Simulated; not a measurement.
# IrC6: one candidate of a structure search

Where does this trial cell of IrC6 go when cell and atoms are let free?

Method: DFT PBE, scalar-relativistic, plane waves, PAW.

### 1 Starting point

The structure is cubic, space group Pm-3m (No. 221). Conventional cell: a = 4.415 Å, b = 4.415 Å, c = 4.415 Å, α = 90.00°, β = 90.00°, γ = 90.00°. Ir (site symmetry m-3m) has 24 C at 3.24 Å as nearest neighbours. C (site symmetry 4mm) has 5 C at 1.75 to 1.88 Å as nearest neighbours.

Coordinates:

```cif
data_structure
_symmetry_space_group_name_H-M 'Pm-3m'
_symmetry_Int_Tables_number 221
_cell_length_a 4.4155
_cell_length_b 4.4155
_cell_length_c 4.4155
_cell_angle_alpha 90.000
_cell_angle_beta 90.000
_cell_angle_gamma 90.000
_cell_volume 86.08
loop_
_atom_site_label
_atom_site_type_symbol
_atom_site_symmetry_multiplicity
_atom_site_Wyckoff_symbol
_atom_site_fract_x
_atom_site_fract_y
_atom_site_fract_z
_atom_site_occupancy
Ir1 Ir 1 a 0.00000 0.00000 0.00000 1
C1 C 6 f 0.19873 0.50000 0.50000 1
```

The cell is invented: species swapped into a database cell of DyB6 (Pm-3m, No. 221), with Ir on the Dy sites and C on the B sites. Its size is a rough estimate.

### 2 A first look at the guess

input.yaml reads:

```yaml
crystal:
  lattice:
    - [4.41545848, 0.0, 0.0]
    - [0.0, 4.41545848, 0.0]
    - [0.0, 0.0, 4.41545848]
  atoms:
    - { symbol: Ir, position: [0.0, 0.0, 0.0] }
    - { symbol: C, position: [0.19872934, 0.5, 0.5] }
    - { symbol: C, position: [0.5, 0.80127066, 0.5] }
    - { symbol: C, position: [0.5, 0.19872934, 0.5] }
    - { symbol: C, position: [0.80127066, 0.5, 0.5] }
    - { symbol: C, position: [0.5, 0.5, 0.19872934] }
    - { symbol: C, position: [0.5, 0.5, 0.80127066] }
basis:
  ecutwfc: 420
kpoints:
  mp_grid: { grid: [4, 4, 4] }
hamiltonian:
  xc: pbe
scf:
  occupations: { method: gaussian, width: 0.1 }
  lower_state_search: "off"
output:
  forces: true
  stress: true
  eigenvalues: true
```

On the command line:

```bash
$ dft run input.yaml --threads 1 --pin off --max-ram 2048MiB --backend cpu --events-out ev --progress --plain --runs-dir out
```

Output, cut to the lines that bear on the results:

```text
[...]
SCF converged after 8 iterations
Free energy (F): -13414.828250 eV
[...]
E sigma→0 (E₀):  -13414.812270 eV
Entropy (-TS):   -0.031960 eV (-4.566 meV/atom)
Fermi energy:    7.964934 eV
[...]
--- Forces (eV/Å), atoms counted from 1 ---
  atom   1  Ir    -0.00000000     0.00000000     0.00000000
  atom   2  C     -0.54386682    -0.00000000     0.00000000
  atom   3  C     -0.00000000     0.54386682     0.00000000
  atom   4  C      0.00000000    -0.54386682     0.00000000
  atom   5  C      0.54386682     0.00000000     0.00000000
  atom   6  C      0.00000000    -0.00000000    -0.54386682
  atom   7  C      0.00000000    -0.00000000     0.54386682
[...]
--- Stress (GPa, compression-positive) ---
      -28.043138      -0.000000       0.000000
        0.000000     -28.043138       0.000000
        0.000000       0.000000     -28.043138
  P = ⅓ Tr σ = -28.0431 GPa (-280.431 kbar)
--- Band table (eV; the first three rows and the last of 10) ---
  k-point 0: bands = ["-82.2936", "-39.2392", "-39.2392", "-39.2392", "-10.6326", "-3.0799", "-3.0799", "-3.0799", "-2.9730", "-2.9730", "-1.6060", "4.1527", "4.1527", "4.1527", "7.0281", "7.0281", "7.0281", "7.2795", "7.2795", "7.7380", "7.7744", "7.7744", "7.7744", "8.9055", "8.9055", [...]
[...]
```

Wall time 1.7 s (1 thread of Arm Neoverse V1, shared host); peak memory 0.31 GiB.

The probe gives pressure -28.0 GPa, largest force 0.54 eV/Å, gap on this mesh none (metal). A guess like this is first relaxed loosely on the coarse mesh.

### 3 Coarse relaxation

Edit input.yaml of step 2 so:

```diff
@@ -26 +26,6 @@
   eigenvalues: true
+relax:
+  adjacent_minimum: "off"
+  f_tol: 0.04
+  max_steps: 70
+  cell: { stress_tol: 0.4 }
```

On the command line:

```bash
$ dft run input.yaml --threads 1 --pin off --max-ram 2048MiB --backend cpu --events-out ev --progress --plain --runs-dir out
```

Output:

```text
Warning: RAYON_NUM_THREADS=1 ignored (pool sized by the plan → 1); use --threads N
Engine: dft, aarch64-unknown-linux-gnu
Pseudopotentials: kind: paw
Pseudopotential: Ir, paw, valence charge 17, recommended cutoff 420 eV (normal), Ir.paw
Pseudopotential: C, paw, valence charge 4, recommended cutoff 420 eV (normal), C.paw
Functional definition: PBE
  parameter kappa = 0.804
  parameter beta = 0.06672455060314922
  exchange = pbe_x(kappa = kappa, mu = beta*pi^2/3)
  correlation = pbe_c(beta = beta)
Crystal: 7 atoms, lattice volume = 86.085 Å³
Basis set: ecut = 420 eV, 1743 PW (Γ), exchange–correlation on 60×60×60 points (8 copies of the dense FFT grid, shifted against one another)
Bands: 28, of which v1, the nominal top of the filled ones, is band 21 counted from 1 (20 counted from 0)
Symmetry: 48 space group operations
Space group: Pm-3m (ITA 221), of the structure as read, at distance tolerance 4.4e-5 Å
k-points: 10 of 64
Non-local potential: Ir, projectors of the file, l = 0: 3, l = 1: 2, l = 2: 2, l = 3: 1
Non-local potential: C, projectors of the file, l = 0: 2, l = 1: 2, l = 2: 1
PAW form: soft (Blöchl's): semilocal exchange-correlation on the pseudo side does not see the compensation charge
PAW one-centre angular grid: Ir, 590 points (default); XC on 64 Gauss nodes
PAW one-centre angular grid: C, 110 points (default); XC on 64 Gauss nodes
Initial density: superposition of atomic densities (neutral atoms: chi_scale 0, normalization atom), corrected by the library's trained network
Initial wavefunctions: pseudopotential atomic-orbital guess
Functional: x = pbe(κ = 0.804, μ = 0.2195149727645171), c = pbe(β = 0.06672455060314922)
SCF iter   1: F=—  HF=-13414.863881 eV  |F-HF|=—  |Δ(HF+E_count)|=         —  Δρ=2.40e-2  dr2=5.53e-1  ethr=1.77e-3  ⟨swp⟩=4.4  Hψ=1049  notcnv=0
preconditioner: auto → Kerker (q_TF=auto, 2.411 Å⁻¹)  [metal: Δε(μ)=0.055 eV  Ē_g=7.947 eV  σ=0.100 eV  W_gap=0.30  n_scr=18 (ndim 8)  ℏωp=23.0 eV  f_vac=0.000  D(μ)=4.51/eV (n_scr^D=32)]
SCF iter   2: F=—  HF=-13414.835166 eV  |F-HF|=—  |Δ(HF+E_count)|=   2.87e-2  Δρ=1.11e-2  dr2=1.06e-1  ethr=1.35e-3  ⟨swp⟩=1.0  Hψ=360  notcnv=0
SCF iter   3: F=—  HF=-13414.828024 eV  |F-HF|=—  |Δ(HF+E_count)|=   7.14e-3  Δρ=1.27e-3  dr2=2.58e-3  ethr=2.60e-4  ⟨swp⟩=1.0  Hψ=267  notcnv=0
SCF iter   4: F=—  HF=-13414.828172 eV  |F-HF|=—  |Δ(HF+E_count)|=   1.48e-4  Δρ=7.73e-4  dr2=1.12e-3  ethr=6.30e-6  ⟨swp⟩=1.9  Hψ=378  notcnv=0
SCF iter   5: F=—  HF=-13414.828136 eV  |F-HF|=—  |Δ(HF+E_count)|=   3.61e-5  Δρ=3.78e-4  dr2=2.64e-4  ethr=2.74e-6  ⟨swp⟩=1.0  Hψ=267  notcnv=0
SCF iter   6: F=—  HF=-13414.828129 eV  |F-HF|=—  |Δ(HF+E_count)|=   7.36e-6  Δρ=7.39e-5  dr2=9.96e-6  ethr=6.44e-7  ⟨swp⟩=1.0  Hψ=267  notcnv=0
SCF iter   7: F=—  HF=-13414.828250 eV  |F-HF|=—  |Δ(HF+E_count)|=   1.21e-4  Δρ=5.70e-6  dr2=2.56e-8  ethr=2.44e-10  ⟨swp⟩=7.3  Hψ=1150  notcnv=0
SCF iter   8: F=-13414.828250 eV  HF=-13414.828250 eV  |F-HF|=2.18e-9  |Δ(HF+E_count)|=   2.11e-8  Δρ=1.54e-6  dr2=3.27e-9  ethr=6.24e-11  ⟨swp⟩=2.0  Hψ=849  notcnv=0
SCF 1 converged in 8 iterations: F = -13414.828250 eV  dr2 = 3.27e-9
relax step   1: F+E_penalty+E_count = -13414.82824998 eV  Δ(F+E_penalty+E_count) = +0.000e0 eV  max|allowed force component| = 5.439e-1 eV/Å  Δτ_max = 0.0000 Å  P = -28.043 GPa  Ω = 86.085 Å³  (8 SCF iters, dr2 threshold 1.00e-7 eV, accepted)
Crystal: 7 atoms, lattice volume = 74.099 Å³
Basis set: ecut = 420 eV, 1419 PW (Γ), exchange–correlation on 60×60×60 points (8 copies of the dense FFT grid, shifted against one another)
Initial density: handed on by an earlier stage of this run
Initial wavefunctions: those handed on with the density
iter 1 solved again at ethr=1.79e-4 eV; its pass at ethr=3.10e-3 eV (dr2=7.34e-2 eV) is discarded
SCF iter   1: F=—  HF=-13417.049027 eV  |F-HF|=—  |Δ(HF+E_count)|=         —  Δρ=1.11e-2  dr2=7.32e-2  ethr=1.79e-4  ⟨swp⟩=1.0  Hψ=1574  notcnv=0
preconditioner: auto → Kerker (q_TF=auto, 2.472 Å⁻¹)  [metal: Δε(μ)=0.057 eV  Ē_g=8.885 eV  σ=0.100 eV  W_gap=0.30  n_scr=18 (ndim 8)  ℏωp=24.8 eV  f_vac=0.000  D(μ)=7.13/eV (n_scr^D=80)]
SCF iter   2: F=—  HF=-13417.040052 eV  |F-HF|=—  |Δ(HF+E_count)|=   8.98e-3  Δρ=6.78e-3  dr2=3.03e-2  ethr=1.78e-4  ⟨swp⟩=1.0  Hψ=280  notcnv=0
SCF iter   3: F=—  HF=-13417.031845 eV  |F-HF|=—  |Δ(HF+E_count)|=   8.21e-3  Δρ=1.05e-3  dr2=1.20e-3  ethr=7.40e-5  ⟨swp⟩=2.2  Hψ=425  notcnv=0
SCF iter   4: F=—  HF=-13417.032045 eV  |F-HF|=—  |Δ(HF+E_count)|=   1.99e-4  Δρ=1.98e-4  dr2=2.21e-5  ethr=2.92e-6  ⟨swp⟩=2.5  Hψ=402  notcnv=0
SCF iter   5: F=—  HF=-13417.032123 eV  |F-HF|=—  |Δ(HF+E_count)|=   7.84e-5  Δρ=6.47e-5  dr2=4.26e-6  ethr=5.40e-8  ⟨swp⟩=2.2  Hψ=388  notcnv=0
SCF iter   6: F=-13417.032125 eV  HF=-13417.032125 eV  |F-HF|=1.35e-7  |Δ(HF+E_count)|=   1.90e-6  Δρ=1.71e-5  dr2=2.02e-7  ethr=1.71e-9  ⟨swp⟩=3.4  Hψ=1027  notcnv=0
SCF 2 converged in 6 iterations: F = -13417.032125 eV  dr2 = 2.02e-7
relax step   2: F+E_penalty+E_count = -13417.03212490 eV  Δ(F+E_penalty+E_count) = -2.204e0 eV  max|allowed force component| = 1.335e0 eV/Å  Δτ_max = 0.0225 Å  P = -25.274 GPa  Ω = 74.099 Å³  energy of the carried Pulay correction = +2.389e-2 eV  (6 SCF iters, dr2 threshold 7.00e-7 eV, accepted)
Crystal: 7 atoms, lattice volume = 63.273 Å³
Basis set: ecut = 420 eV, 1237 PW (Γ), exchange–correlation on 60×60×60 points (8 copies of the dense FFT grid, shifted against one another)
iter 1 solved again at ethr=1.88e-3 eV; its pass at ethr=3.10e-3 eV (dr2=7.69e-1 eV) is discarded
SCF iter   1: F=—  HF=-13419.669217 eV  |F-HF|=—  |Δ(HF+E_count)|=         —  Δρ=3.69e-2  dr2=7.65e-1  ethr=1.88e-3  ⟨swp⟩=1.0  Hψ=1676  notcnv=0
preconditioner: auto → Kerker (q_TF=auto, 2.538 Å⁻¹)  [metal: Δε(μ)=0.083 eV  Ē_g=9.883 eV  σ=0.100 eV  W_gap=0.44  n_scr=18 (ndim 8)  ℏωp=26.8 eV  f_vac=0.000  D(μ)=2.88/eV (n_scr^D=26)]
SCF iter   2: F=—  HF=-13419.483443 eV  |F-HF|=—  |Δ(HF+E_count)|=   1.86e-1  Δρ=2.02e-2  dr2=2.38e-1  ethr=1.87e-3  ⟨swp⟩=2.0  Hψ=337  notcnv=0
SCF iter   3: F=—  HF=-13419.393442 eV  |F-HF|=—  |Δ(HF+E_count)|=   9.00e-2  Δρ=2.74e-3  dr2=6.83e-3  ethr=5.81e-4  ⟨swp⟩=2.0  Hψ=509  notcnv=0
SCF iter   4: F=—  HF=-13419.393702 eV  |F-HF|=—  |Δ(HF+E_count)|=   2.60e-4  Δρ=8.90e-4  dr2=5.98e-4  ethr=1.67e-5  ⟨swp⟩=1.0  Hψ=312  notcnv=0
SCF iter   5: F=—  HF=-13419.393690 eV  |F-HF|=—  |Δ(HF+E_count)|=   1.26e-5  Δρ=4.71e-4  dr2=2.33e-4  ethr=1.46e-6  ⟨swp⟩=2.4  Hψ=439  notcnv=0
SCF iter   6: F=—  HF=-13419.393688 eV  |F-HF|=—  |Δ(HF+E_count)|=   1.18e-6  Δρ=2.01e-4  dr2=5.80e-5  ethr=5.69e-7  ⟨swp⟩=1.0  Hψ=277  notcnv=0
SCF iter   7: F=—  HF=-13419.393685 eV  |F-HF|=—  |Δ(HF+E_count)|=   3.15e-6  Δρ=4.25e-5  dr2=2.99e-6  ethr=1.42e-7  ⟨swp⟩=1.0  Hψ=277  notcnv=0
SCF iter   8: F=-13419.393685 eV  HF=-13419.393685 eV  |F-HF|=2.11e-8  |Δ(HF+E_count)|=   1.82e-7  Δρ=3.44e-6  dr2=2.37e-8  ethr=1.71e-9  ⟨swp⟩=4.9  Hψ=897  notcnv=0
the search or the solves at the SCF's close seem to have found levels that the self-consistency loop had missed (the run counts 1). By its estimate they hold under 1e-12 electrons; where the run keeps them, the occupations were computed again with them
SCF 3 converged in 8 iterations: F = -13419.393685 eV  dr2 = 2.37e-8
relax step   3: F+E_penalty+E_count = -13419.39368503 eV  Δ(F+E_penalty+E_count) = -2.362e0 eV  max|allowed force component| = 1.173e-1 eV/Å  Δτ_max = 0.0730 Å  P = -21.302 GPa  Ω = 63.273 Å³  energy of the carried Pulay correction = +4.878e-2 eV  (8 SCF iters, dr2 threshold 7.00e-7 eV, accepted)
[... 12 lines left out ...]
relax step   4: F+E_penalty+E_count = -13419.35819766 eV  Δ(F+E_penalty+E_count) = +3.549e-2 eV  max|allowed force component| = 4.142e0 eV/Å  Δτ_max = 0.0251 Å  P = +24.571 GPa  Ω = 53.561 Å³  energy of the carried Pulay correction = +7.439e-2 eV  (7 SCF iters, dr2 threshold 7.00e-7 eV, rejected (line search))
[... 12 lines left out ...]
relax step   5: F+E_penalty+E_count = -13419.88402302 eV  Δ(F+E_penalty+E_count) = -4.903e-1 eV  max|allowed force component| = 3.153e-1 eV/Å  Δτ_max = 0.0163 Å  P = -9.114 GPa  Ω = 58.423 Å³  energy of the carried Pulay correction = +6.114e-2 eV  (8 SCF iters, accepted)
[... 12 lines left out ...]
relax step   6: F+E_penalty+E_count = -13419.94223856 eV  Δ(F+E_penalty+E_count) = -5.822e-2 eV  max|allowed force component| = 8.411e-2 eV/Å  Δτ_max = 0.0024 Å  P = +3.633 GPa  Ω = 55.601 Å³  energy of the carried Pulay correction = +6.872e-2 eV  (6 SCF iters, dr2 threshold 7.00e-7 eV, accepted)
[... 13 lines left out ...]
relax step   7: F+E_penalty+E_count = -13419.94916497 eV  Δ(F+E_penalty+E_count) = -6.926e-3 eV  max|allowed force component| = 9.872e-2 eV/Å  Δτ_max = 0.0042 Å  P = +0.266 GPa  Ω = 56.369 Å³  energy of the carried Pulay correction = +6.663e-2 eV  (6 SCF iters, dr2 threshold 7.00e-7 eV, accepted)
[... 12 lines left out ...]
relax step   8: F+E_penalty+E_count = -13419.94948212 eV  Δ(F+E_penalty+E_count) = -3.172e-4 eV  max|allowed force component| = 1.776e-3 eV/Å  Δτ_max = 0.0013 Å  P = +0.003 GPa  Ω = 56.387 Å³  energy of the carried Pulay correction = +6.658e-2 eV  (6 SCF iters, dr2 threshold 6.09e-7 eV, accepted)
Basis set: ecut = 420 eV, 1141 PW (Γ), exchange–correlation on 54×54×54 points (8 copies of the dense FFT grid, shifted against one another)
Initial wavefunctions: pseudopotential atomic-orbital guess (no wavefunctions were taken with the density)
iter 1 solved again at ethr=1.22e-6 eV; its pass at ethr=3.10e-3 eV (dr2=5.02e-4 eV) is discarded
SCF iter   1: F=—  HF=-13419.925875 eV  |F-HF|=—  |Δ(HF+E_count)|=         —  Δρ=9.78e-4  dr2=8.81e-5  ethr=1.22e-6  ⟨swp⟩=3.1  Hψ=1703  notcnv=0
preconditioner: auto → Resta (q_TF=auto, 2.587 Å⁻¹)  ε∞=7.7  [insulator: Δε(μ)=0.207 eV  Ē_g=11.007 eV  σ=0.100 eV  W_gap=0.83  n_scr=18 (ndim 8)  ℏωp=28.4 eV  f_vac=0.000  D(μ)=1.86/eV (n_scr^D=18)  ε∞_Penn≈7.7]
SCF iter   2: F=—  HF=-13419.925884 eV  |F-HF|=—  |Δ(HF+E_count)|=   9.00e-6  Δρ=5.20e-4  dr2=2.20e-5  ethr=2.15e-7  ⟨swp⟩=1.1  Hψ=281  notcnv=0
SCF iter   3: F=—  HF=-13419.925923 eV  |F-HF|=—  |Δ(HF+E_count)|=   3.94e-5  Δρ=2.66e-5  dr2=9.54e-8  ethr=5.37e-8  ⟨swp⟩=2.2  Hψ=443  notcnv=0
SCF iter   4: F=—  HF=-13419.925915 eV  |F-HF|=—  |Δ(HF+E_count)|=   8.41e-6  Δρ=2.32e-6  dr2=1.68e-9  ethr=2.33e-10  ⟨swp⟩=2.1  Hψ=490  notcnv=0
iter 5 did not close the SCF: its close was put off for the readings that it lacked (scf_convergence_deferred on its scf_iter line)
SCF iter   5: F=-13419.925915 eV  HF=-13419.925915 eV  |F-HF|=2.91e-11  |Δ(HF+E_count)|=  2.96e-10  Δρ=4.69e-7  dr2=7.32e-11  ethr=4.10e-12  ⟨swp⟩=3.0  Hψ=487  notcnv=0
SCF iter   6: F=-13419.925915 eV  HF=-13419.925915 eV  |F-HF|=5.46e-12  |Δ(HF+E_count)|=  1.09e-11  Δρ=5.24e-8  dr2=1.72e-12  ethr=1.00e-12  ⟨swp⟩=2.0  Hψ=760  notcnv=0
SCF 9 converged in 6 iterations: F = -13419.925915 eV  dr2 = 1.72e-12
relax step   9: F+E_penalty+E_count = -13419.92591454 eV  Δ(F+E_penalty+E_count) = +2.357e-2 eV  max|allowed force component| = 1.172e-3 eV/Å  Δτ_max = 0.0000 Å  P = -0.384 GPa  Ω = 56.387 Å³  stress off target by 3.84e-1 GPa  SCF on the basis re-selected at this cell (its energy is not comparable with the rows above)  (6 SCF iters)
basis re-selected at this cell: Δ(F+E_penalty+E_count) = +2.357e-2 eV, ΔP = -0.387 GPa vs the last step (what re-selecting the basis moved, of the pressure what is left beyond the Pulay correction that the steps carried, after the strain that the cell walked since its last selection, with what the two solves' SCF thresholds leave and, on support functions, any second-order correction that the steps lacked; it is no measure of the basis error at this ecutwfc). The dense FFT grid was sized anew with the basis: this SCF ran on 27×27×27 points, the steps before it on 30×30×30, so part of this shift can come from that change (see relax.cell in the input reference). This SCF's stress stands 3.84e-1 GPa from its target on what of the cell is left free (relax.cell.stress_tol is 4.00e-1 GPa) and its largest allowed force component is 1.17e-3 eV/Å (relax.f_tol is 4.00e-2 eV/Å): within both
SCF converged after 6 iterations
Free energy (F): -13419.925915 eV
Harris-Foulkes:  -13419.925915 eV  (|F-HF|=5.46e-12)
Internal energy: -13419.916560 eV  (E = F + TS)
E sigma→0 (E₀):  -13419.921237 eV
Entropy (-TS):   -0.009355 eV (-1.336 meV/atom)
Fermi energy:    15.347295 eV
--- Per-component energies (eV) ---
  E_band       = -118.559119
  E_kinetic    = 1164.086791
  E_local      = -1975.729561  (includes V_loc(G=0)·N_el)
  E_nonlocal   = 235.048921
  E_hartree    = 690.382212
  E_xc         = -551.173772
  E_vxc        = -651.007144  (∫ρ·V_xc dr)
  E_paw        = -9818.347137  (= ΣΔE_a)
  E_vpaw       = -271.722646  (= ΣTr[D̂ρ^β])
  E_aug_tail   = 0.000142  (compensation charges beyond the density's cutoff)
  E_ewald      = -3164.184157
  E_smearing   = -0.009355  (= −TS)
  E_closure    = -0.000000  (closes the sum)
  Σ components = -13419.925915   (vs F -13419.925915, Δ=0.00e0)
--- Forces (eV/Å), atoms counted from 1 ---
  atom   1  Ir    -0.00000000     0.00000000     0.00000000
  atom   2  C     -0.00117165    -0.00000000     0.00000000
  atom   3  C     -0.00000000     0.00117165    -0.00000000
  atom   4  C      0.00000000    -0.00117165     0.00000000
  atom   5  C      0.00117165     0.00000000    -0.00000000
  atom   6  C      0.00000000     0.00000000    -0.00117165
  atom   7  C     -0.00000000    -0.00000000     0.00117165
  max |Σ_I F_I| component: 2.78e-17 eV/Å
--- Stress (GPa, compression-positive) ---
       -0.383789      -0.000000      -0.000000
       -0.000000      -0.383789       0.000000
       -0.000000       0.000000      -0.383789
  P = ⅓ Tr σ = -0.3838 GPa (-3.838 kbar)
--- Band table (eV; the first three rows and the last of 10) ---
  k-point 0: bands = ["-75.4162", "-32.4386", "-32.4386", "-32.4386", "-7.8027", "0.3964", "0.3964", "1.2233", "1.5823", "1.5823", "1.5823", "10.0554", "10.0554", "10.0554", "11.9222", "11.9222", "11.9222", "13.2427", "13.2427", "14.5695", "14.6776", "14.6776", "14.6776", "15.9738", "15.9738", "15.9738", "20.6004", "20.6004"]
  k-point 1: bands = ["-75.4162", "-32.4426", "-32.4382", "-32.4382", "-7.5601", "-1.5490", "0.4703", "1.0503", "1.7916", "1.7916", "4.1658", "8.3119", "8.3119", "10.2559", "10.5424", "12.8786", "12.8786", "13.3127", "13.9159", "14.2690", "14.6532", "14.6532", "14.8095", "17.6611", "18.1775", "18.1775", "18.8404", "20.6125"]
  k-point 2: bands = ["-75.4161", "-32.4467", "-32.4378", "-32.4378", "-7.2620", "-2.6588", "0.5474", "1.1467", "2.0388", "2.0388", "5.6711", "7.2778", "7.2778", "9.7986", "10.4953", "12.4753", "12.4753", "13.2320", "13.8323", "14.4819", "15.7413", "15.9988", "15.9988", "16.5170", "19.5429", "20.6225", "20.8022", "20.9645"]
  k-point 9: bands = ["-75.4160", "-32.4449", "-32.4449", "-32.4449", "-6.2498", "-2.0511", "-2.0511", "-2.0511", "5.0886", "5.0886", "5.0886", "6.8383", "6.8383", "6.8383", "14.4026", "14.4026", "14.4026", "14.5745", "14.6197", "14.6197", "16.3014", "16.3014", "16.3014", "16.4670", "16.4670", "18.9019", "18.9019", "18.9019"]
--- Relaxed structure (8 steps of the walk, 7 accepted, 1 SCFs on fresh bases) ---
  F+E_penalty+E_count = -13419.92591454 eV   max|allowed force component| = 1.172e-3 eV/Å   (the final SCF, on the basis selected at the relaxed cell)
  cell:  # Å, volume = 56.3875 Å³
    - [3.8346659022584317, 5.555104183341933e-33, -3.082490999532279e-33]
    - [2.569912769541717e-33, 3.8346659022584317, -5.135813185032629e-34]
    - [-4.880025614293699e-33, 0.0, 3.8346659022584317]
  atoms:
    - { symbol: Ir, position: [8.278438576830553e-19, 3.507812956284127e-19, -3.3675004380327666e-19] }
    - { symbol: C, position: [0.18071041571092963, 0.5, 0.5] }
    - { symbol: C, position: [0.5, 0.8192895842890705, 0.5] }
    - { symbol: C, position: [0.5, 0.1807104157109297, 0.5] }
    - { symbol: C, position: [0.8192895842890705, 0.5, 0.5] }
    - { symbol: C, position: [0.5, 0.5, 0.1807104157109297] }
    - { symbol: C, position: [0.5, 0.5, 0.8192895842890705] }
```

It took 15 s on 1 thread of Arm Neoverse V1, shared host; peak memory 0.33 GiB.

Relaxation path:

```
step  energy from step 1 (eV/cell)  largest force component (eV/Å)  pressure (GPa)  volume (Å³)
   1                        0.0000                          0.5439          -28.04        86.08
   2                       -2.2039                          1.3352          -25.27        74.10
   3                       -4.5654                          0.1173          -21.30        63.27
   4                       -4.5299                          4.1424           24.57        53.56
   5                       -5.0558                          0.3153           -9.11        58.42
   6                       -5.1140                          0.0841            3.63        55.60
   7                       -5.1209                          0.0987            0.27        56.37
   8                       -5.1212                          0.0018            0.00        56.39
   9                       -5.0977                          0.0012           -0.38        56.39
```

Step 1 is the start. Step 9 repeats the geometry before it on a plane-wave basis chosen anew for that cell, so its energy need not be comparable with the rows above. Step 4 was tried and not accepted.

|  | before | after | change |
| --- | --- | --- | --- |
| a (Å) | 4.415 | 3.835 | -13.2 % |
| b (Å) | 4.415 | 3.835 | -13.2 % |
| c (Å) | 4.415 | 3.835 | -13.2 % |
| volume (Å³/atom) | 12.30 | 8.06 | -34.5 % |
| shortest distance (Å) | 1.755 | 1.386 | -21.0 % |
| space group (0.01 Å) | Pm-3m | Pm-3m | same |

The run keeps the 48 symmetry operations of the start, so it could not have lowered the symmetry.

(Continued in part 2 of 2.)
